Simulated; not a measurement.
# Cd2S (P3m1): further runs

Runs on Cd2S. Level: PBEsol. Tasks: single point, equation of state.

Program: an electronic-structure code. These are calculated values, not measurements. Logs are shortened: lines on timing, memory, paths and dates and some standing lists are left out, and cuts for length are marked.

**1. The crystal as given**

Symmetry: P3m1, No. 156, trigonal system. The conventional cell has a = 3.963 Å, b = 3.963 Å, c = 5.809 Å, α = 90.00°, β = 90.00°, γ = 120.00°. Around Cd (site symmetry 3m) lie 1 S at 2.52 Å. Around Cd (site symmetry 3m) lie 3 S at 2.60 Å. Around S (site symmetry 3m) lie 4 Cd at 2.52 to 2.60 Å.

The cell comes from a database or a generator and needn't be the stable form of this composition.

**2. Single point, PBEsol, 24.75 Å³/atom (volume scaled by 0.94)**

Input file input.yaml:

```yaml
crystal:
  lattice:
    - [3.8817765334, 0.0, 0.0]
    - [-1.9408882667, 3.3617170898, 0.0]
    - [0.0, 0.0, 5.6906037861]
  atoms:
    - { symbol: Cd, position: [0.3333333333, 0.6666666667, 0.932717] }
    - { symbol: Cd, position: [0.6666666667, 0.3333333333, 0.578735] }
    - { symbol: S, position: [0.3333333333, 0.6666666667, 0.365705] }
kpoints:
  mp_grid: { grid: [8, 8, 5] }
scf:
  occupations: { method: fermi_dirac, width: 0.05 }
hamiltonian:
  xc: pbesol
  pseudopotentials: { kind: all_electron, lapw: { basis_error: 0.002 } }
output:
  forces: true
  stress: true
  eigenvalues: true
```

Potentials or basis: all-electron LAPW, scalar-relativistic.

Launch:

```bash
$ dft run input.yaml --threads 2 --pin off --max-ram 6144MiB --backend cpu --events-out ev --progress --plain --runs-dir out
```

The program printed:

```text
Warning: RAYON_NUM_THREADS=2 ignored (pool sized by the plan → 2); use --threads N
LAPW: plane waves up to 7.942 Å⁻¹, error target 2.0e-3 eV per atom; small_component_spin mean_spin; S in spheres of 1.065 Å, 14 of its electrons in bands, Dirac shells []; Cd in spheres of 1.399 Å, 20 of its electrons in bands, Dirac shells [] (how accurate: hamiltonian.pseudopotentials.lapw.basis_error, Limitations)
Engine: dft, x86_64-unknown-linux-gnu
Pseudopotentials: kind: all_electron
Pseudopotential: Cd, LAPW, valence charge 20, lapw/all_electron/scalar/gaussian/Cd, Koelling and Harmon's equation, gaussian nucleus
Pseudopotential: S, LAPW, valence charge 14, lapw/all_electron/scalar/gaussian/S, Koelling and Harmon's equation, gaussian nucleus
Functional definition: PBEsol
  exchange = pbesol_x
  correlation = pbesol_c
Crystal: 3 atoms, lattice volume = 74.259 Å³
Basis set: ecut = 240.3247305043353 eV, 615 PW (Γ), exchange–correlation at level 2
Bands: 33, of which v1, the nominal top of the filled ones, is band 27 counted from 1 (26 counted from 0)
Symmetry: 6 space group operations
Space group: P3m1 (ITA 156), of the structure as read, at distance tolerance 4.2e-5 Å
k-points: 40 of 320 (time reversal used)
Non-local potential: Cd, projectors of the file, none
Non-local potential: S, projectors of the file, none
Initial density: superposition of atomic densities (chi_scale 0.1, normalization cell, long waves kept (reshape's long-wave potential 0.17 eV rms))
Initial wavefunctions: plane waves of lowest kinetic energy (no species holds an atomic orbital)
Functional: x = pbesol(κ = 0.804, μ = 0.12345679012345678), c = pbesol(β = 0.046)
iter 1 solved again at ethr=3.75e-3 eV; its pass at ethr=1.00e-1 eV (dr2=2.03e0 eV) is discarded
SCF iter   1: F=—  HF=-315176.951068 eV  |F-HF|=—  |Δ(HF+E_count)|=         —  Δρ=3.30e-2  dr2=2.03e0  ethr=3.75e-3  ⟨swp⟩=2.0  Hψ=8699  notcnv=0
preconditioner: auto → Resta (q_TF=auto, 2.587 Å⁻¹)  ε∞=5.0  [insulator: Δε(μ)=0.221 eV  Ē_g=11.737 eV  σ=0.050 eV  W_gap=0.79  n_scr=22 (ndim 8)  ℏωp=23.6 eV  f_vac=0.111  D(μ)=0.19/eV (n_scr^D=0)  ε∞_Penn≈5.0]
SCF iter   2: F=—  HF=-315176.288272 eV  |F-HF|=—  |Δ(HF+E_count)|=   6.63e-1  Δρ=1.27e-2  dr2=2.78e-1  ethr=3.75e-3  ⟨swp⟩=3.0  Hψ=3999  notcnv=0
SCF iter   3: F=—  HF=-315176.225762 eV  |F-HF|=—  |Δ(HF+E_count)|=   6.25e-2  Δρ=7.07e-3  dr2=7.76e-2  ethr=5.15e-4  ⟨swp⟩=2.2  Hψ=3864  notcnv=0
iter 4 solved again at ethr=1.08e-5 eV; its pass at ethr=1.44e-4 eV (dr2=5.83e-3 eV) is discarded
SCF iter   4: F=—  HF=-315176.208441 eV  |F-HF|=—  |Δ(HF+E_count)|=         —  Δρ=2.21e-3  dr2=5.82e-3  ethr=1.08e-5  ⟨swp⟩=2.0  Hψ=6560  notcnv=0
the basis was enlarged: its passes take 62.7 KiB over the memory plan, 2 of 2 planned eigensolver slots
SCF iter   5: F=—  HF=-315176.206290 eV  |F-HF|=—  |Δ(HF+E_count)|=   2.15e-3  Δρ=7.59e-4  dr2=5.71e-4  ethr=1.08e-5  ⟨swp⟩=2.4  Hψ=3650  notcnv=0
SCF iter   6: F=—  HF=-315176.206539 eV  |F-HF|=—  |Δ(HF+E_count)|=   2.49e-4  Δρ=2.12e-4  dr2=6.76e-5  ethr=1.06e-6  ⟨swp⟩=2.2  Hψ=3643  notcnv=0
SCF iter   7: F=—  HF=-315176.206530 eV  |F-HF|=—  |Δ(HF+E_count)|=   9.39e-6  Δρ=1.15e-4  dr2=1.76e-5  ethr=1.25e-7  ⟨swp⟩=2.5  Hψ=3655  notcnv=0
SCF iter   8: F=—  HF=-315176.206524 eV  |F-HF|=—  |Δ(HF+E_count)|=   6.01e-6  Δρ=3.76e-5  dr2=1.69e-6  ethr=3.26e-8  ⟨swp⟩=3.0  Hψ=3700  notcnv=0
SCF iter   9: F=—  HF=-315176.206525 eV  |F-HF|=—  |Δ(HF+E_count)|=   1.44e-6  Δρ=1.17e-5  dr2=1.53e-7  ethr=3.13e-9  ⟨swp⟩=3.0  Hψ=3811  notcnv=0
SCF iter  10: F=-315176.206525 eV  HF=-315176.206525 eV  |F-HF|=1.62e-8  |Δ(HF+E_count)|=   1.59e-7  Δρ=3.58e-6  dr2=2.56e-8  ethr=2.84e-10  ⟨swp⟩=3.0  Hψ=3831  notcnv=0
SCF 1 converged in 10 iterations: F = -315176.206525 eV  dr2 = 2.56e-8
SCF converged after 10 iterations
Free energy (F): -315176.206525 eV
Harris-Foulkes:  -315176.206525 eV  (|F-HF|=1.62e-8)
Internal energy: -315176.204569 eV  (E = F + TS)
E sigma→0 (E₀):  -315176.205547 eV
Entropy (-TS):   -0.001956 eV (-0.652 meV/atom)
Fermi energy:    9.795934 eV
--- Per-component energies (eV) ---
  E_band       = -2157.885530
  E_kinetic    = 329670.393765
  E_xc         = -8956.121198
  E_electrostatic = -635890.477136  (all electrons and nuclei)
  E_smearing   = -0.001956  (= −TS)
  E_closure    = 0.000000  (closes the sum)
  E_atoms      = -315168.904707  (free atoms, spherical and without spin; not in F)
  Σ components = -315176.206525   (vs F -315176.206525, Δ=0.00e0)
  Basis errors (estimates in eV, not in F): energy 8.3e-4 per atom: plane waves 7.7e-4 (4.5e-4 summed), levels above the bands 2.5e-74, relativity 1.1e-8, radial functions 5.4e-5, core shells 4.1e-7; eigenvalues (radial functions only) 3.6e-6; not estimated: angular momenta, meshes, grids; target (lapw.basis_error) 2.0e-3; muffin-tin radii S 1.065 Å, Cd 1.399 Å
--- Forces (eV/Å), atoms counted from 1 ---
  atom   1  Cd     0.00000000    -0.00000000    -0.10806402
  atom   2  Cd    -0.00000000     0.00000000     0.09957415
  atom   3  S      0.00000000    -0.00000000     0.00842854
  max |Σ_I F_I| component: 6.13e-5 eV/Å
--- Stress (GPa, compression-positive) ---
       -0.518605      -0.000000       0.000000
       -0.000000      -0.518605       0.000000
        0.000000       0.000000       0.072701
  P = ⅓ Tr σ = -0.3215 GPa (-3.215 kbar)
--- Band table (eV; the first three rows and the last of 40) ---
  k-point 0: bands = ["-194.9642", "-140.0613", "-139.9984", "-139.9984", "-92.4600", "-92.2365", "-53.5582", "-53.5582", "-53.5325", "-53.3309", "-53.3265", "-53.3265", "-3.2754", "1.2457", "1.2457", "1.3176", "1.3176", "1.4202", "1.5800", "1.6693", "1.6693", "2.0546", "2.0546", "5.0343", "5.8081", "8.9835", "8.9835", "12.9735", "14.8584", "16.5587", "16.5587", "18.2847", "18.2847"]
  k-point 1: bands = ["-194.9642", "-140.0612", "-139.9984", "-139.9984", "-92.4600", "-92.2365", "-53.5582", "-53.5582", "-53.5325", "-53.3309", "-53.3265", "-53.3265", "-3.2294", "1.1933", "1.2326", "1.2326", "1.3090", "1.3090", "1.6941", "1.6941", "1.7466", "2.0513", "2.0513", "4.1421", "7.1671", "9.0133", "9.0133", "12.5544", "14.7283", "16.4412", "16.4412", "17.9723", "17.9723"]
  k-point 2: bands = ["-194.9642", "-140.0612", "-139.9984", "-139.9984", "-92.4600", "-92.2365", "-53.5582", "-53.5582", "-53.5325", "-53.3309", "-53.3265", "-53.3265", "-3.1502", "0.9458", "1.2161", "1.2161", "1.2919", "1.2919", "1.7351", "1.7351", "1.8968", "2.0436", "2.0436", "3.5252", "8.9925", "9.0629", "9.0629", "11.4058", "14.4460", "16.2089", "16.2089", "17.7581", "17.7581"]
  k-point 39: bands = ["-194.9642", "-140.0612", "-139.9984", "-139.9984", "-92.4600", "-92.2365", "-53.5592", "-53.5589", "-53.5323", "-53.3308", "-53.3274", "-53.3271", "-2.7069", "1.0553", "1.2100", "1.3593", "1.4665", "1.5804", "1.6770", "1.7005", "1.8755", "1.9192", "2.3445", "5.5387", "6.1802", "7.0872", "9.2138", "11.0048", "11.7614", "14.9678", "15.6856", "16.4144", "18.2574"]
```

It took 14 s on 2 threads of Intel Xeon Platinum 8375C at 2.90GHz (Ice Lake), shared host; peak memory 0.41 GiB.

Results:

```
Free energy            : -315176.2065 eV
Pressure               : -0.3 GPa
Largest force          : 0.108 eV/Å
Band gap on the k mesh : 0.20 eV, indirect (least direct gap 0.59 eV)
```

Caveat: an odd mesh through Γ misses points on the zone boundary, where band edges often lie.

**3. Single point, PBEsol, 25.28 Å³/atom (volume scaled by 0.96)**

input.yaml: that of step 2 with these lines changed.

```diff
@@ -2,5 +2,5 @@
   lattice:
-    - [3.8817765334, 0.0, 0.0]
-    - [-1.9408882667, 3.3617170898, 0.0]
-    - [0.0, 0.0, 5.6906037861]
+    - [3.9091138886, 0.0, 0.0]
+    - [-1.9545569443, 3.3853919338, 0.0]
+    - [0.0, 0.0, 5.730679781]
   atoms:
```

Potentials or basis: all-electron LAPW, scalar-relativistic.

Launch:

```bash
$ dft run input.yaml --threads 2 --pin off --max-ram 6144MiB --backend cpu --events-out ev --progress --plain --runs-dir out
```

Run time: 14 s. Hardware: 2 threads of Intel Xeon Platinum 8375C at 2.90GHz (Ice Lake), shared host; peak memory 0.41 GiB.

Results (log left out):

| Item | Value |
| --- | --- |
| Free energy | -315176.1983 eV |
| Pressure | -1.3 GPa |
| Largest force | 0.060 eV/Å |
| Band gap on the k mesh | 0.20 eV, indirect (least direct gap 0.58 eV) |

Caveat: an odd mesh through Γ misses points on the zone boundary, where band edges often lie.

**4. Single point, PBEsol, 25.81 Å³/atom (volume scaled by 0.98)**

input.yaml: that of step 3 with these lines changed.

```diff
@@ -2,5 +2,5 @@
   lattice:
-    - [3.9091138886, 0.0, 0.0]
-    - [-1.9545569443, 3.3853919338, 0.0]
-    - [0.0, 0.0, 5.730679781]
+    - [3.9360741467, 0.0, 0.0]
+    - [-1.9680370733, 3.4087402022, 0.0]
+    - [0.0, 0.0, 5.7702029595]
   atoms:
```

Launch:

```bash
$ dft run input.yaml --threads 2 --pin off --max-ram 6144MiB --backend cpu --events-out ev --progress --plain --runs-dir out
```

It took 15 s on 2 threads of Intel Xeon Platinum 8375C at 2.90GHz (Ice Lake), shared host; peak memory 0.41 GiB.

The run converged. Its results:

```
Free energy            : -315176.1807 eV
Pressure               : -2.2 GPa
Largest force          : 0.082 eV/Å
Band gap on the k mesh : 0.21 eV, indirect (least direct gap 0.57 eV)
```

Caveat: an odd mesh through Γ misses points on the zone boundary, where band edges often lie.

**5. Single point, PBEsol, 26.33 Å³/atom**

input.yaml: that of step 4 with these lines changed.

```diff
@@ -2,5 +2,5 @@
   lattice:
-    - [3.9360741467, 0.0, 0.0]
-    - [-1.9680370733, 3.4087402022, 0.0]
-    - [0.0, 0.0, 5.7702029595]
+    - [3.962670049, 0.0, 0.0]
+    - [-1.9813350245, 3.4317729293, 0.0]
+    - [0.0, 0.0, 5.809192]
   atoms:
```

Launch:

```bash
$ dft run input.yaml --threads 2 --pin off --max-ram 6144MiB --backend cpu --events-out ev --progress --plain --runs-dir out
```

Run time: 14 s. Hardware: 2 threads of Intel Xeon Platinum 8375C at 2.90GHz (Ice Lake), shared host; peak memory 0.4 GiB.

It converged, with:

| Quantity | Value |
| --- | --- |
| Free energy | -315176.1549 eV |
| Pressure | -3.0 GPa |
| Largest force | 0.143 eV/Å |
| Band gap on the k mesh | 0.22 eV, indirect (least direct gap 0.56 eV) |

Caveat: an odd mesh through Γ misses points on the zone boundary, where band edges often lie.

**6. Single point, PBEsol, 26.86 Å³/atom (volume scaled by 1.02)**

input.yaml: that of step 5 with these lines changed.

```diff
@@ -2,5 +2,5 @@
   lattice:
-    - [3.962670049, 0.0, 0.0]
-    - [-1.9813350245, 3.4317729293, 0.0]
-    - [0.0, 0.0, 5.809192]
+    - [3.9889136618, 0.0, 0.0]
+    - [-1.9944568309, 3.4545005647, 0.0]
+    - [0.0, 0.0, 5.8476645914]
   atoms:
```

Potentials or basis: all-electron LAPW, scalar-relativistic.

Launch:

```bash
$ dft run input.yaml --threads 2 --pin off --max-ram 6144MiB --backend cpu --events-out ev --progress --plain --runs-dir out
```

It took 14 s on 2 threads of Intel Xeon Platinum 8375C at 2.90GHz (Ice Lake), shared host; peak memory 0.4 GiB.

It converged, with:

```
Free energy            : -315176.1219 eV
Pressure               : -3.7 GPa
Largest force          : 0.213 eV/Å
Band gap on the k mesh : 0.24 eV, indirect (least direct gap 0.56 eV)
```

Caveat: an odd mesh through Γ misses points on the zone boundary, where band edges often lie.

**7. Single point, PBEsol, 27.39 Å³/atom (volume scaled by 1.04)**

input.yaml: that of step 6 with these lines changed.

```diff
@@ -2,5 +2,5 @@
   lattice:
-    - [3.9889136618, 0.0, 0.0]
-    - [-1.9944568309, 3.4545005647, 0.0]
-    - [0.0, 0.0, 5.8476645914]
+    - [4.0148164244, 0.0, 0.0]
+    - [-2.0074082122, 3.4769330151, 0.0]
+    - [0.0, 0.0, 5.8856375034]
   atoms:
```

Launch:

```bash
$ dft run input.yaml --threads 2 --pin off --max-ram 6144MiB --backend cpu --events-out ev --progress --plain --runs-dir out
```

Wall time 14 s (2 threads of Intel Xeon Platinum 8375C at 2.90GHz (Ice Lake), shared host); peak memory 0.4 GiB.

Results (log left out):

| Property | Result |
| --- | --- |
| Free energy | -315176.0825 eV |
| Pressure | -4.3 GPa |
| Largest force | 0.278 eV/Å |
| Band gap on the k mesh | 0.26 eV, indirect (least direct gap 0.56 eV) |

Caveat: an odd mesh through Γ misses points on the zone boundary, where band edges often lie.

**8. Single point, PBEsol, 27.91 Å³/atom (volume scaled by 1.06)**

input.yaml: that of step 7 with these lines changed.

```diff
@@ -2,5 +2,5 @@
   lattice:
-    - [4.0148164244, 0.0, 0.0]
-    - [-2.0074082122, 3.4769330151, 0.0]
-    - [0.0, 0.0, 5.8856375034]
+    - [4.040389193, 0.0, 0.0]
+    - [-2.0201945965, 3.4990796824, 0.0]
+    - [0.0, 0.0, 5.9231266511]
   atoms:
```

Launch:

```bash
$ dft run input.yaml --threads 2 --pin off --max-ram 6144MiB --backend cpu --events-out ev --progress --plain --runs-dir out
```

It took 14 s on 2 threads of Intel Xeon Platinum 8375C at 2.90GHz (Ice Lake), shared host; peak memory 0.4 GiB.

Results (log left out):

```
Free energy            : -315176.0375 eV
Pressure               : -4.8 GPa
Largest force          : 0.339 eV/Å
Band gap on the k mesh : 0.28 eV, indirect (least direct gap 0.57 eV)
```

Caveat: an odd mesh through Γ misses points on the zone boundary, where band edges often lie.

**9. Equation of state, PBEsol**

Potentials or basis: all-electron LAPW, scalar-relativistic.

No new run: the results of the series are fitted here.

What came out:

```
Equilibrium volume                        : 24.59 Å³/atom (rough: see the caveat)
Bulk modulus at fixed shape and positions : 52 GPa (rough)
```

Energy against volume, from the lowest point:
| volume (Å³/atom) | energy (meV/atom) |
| --- | --- |
| 24.753 | 0.00 |
| 25.280 | 2.76 |
| 25.806 | 8.61 |
| 26.333 | 17.20 |
| 26.860 | 28.21 |
| 27.386 | 41.34 |
| 27.913 | 56.35 |

Caveat: the minimum lies near or beyond the end of the volumes run; the cell was scaled at fixed shape and fractional positions, which overstates the stiffness of a crystal with free parameters, most of all of layers and chains.
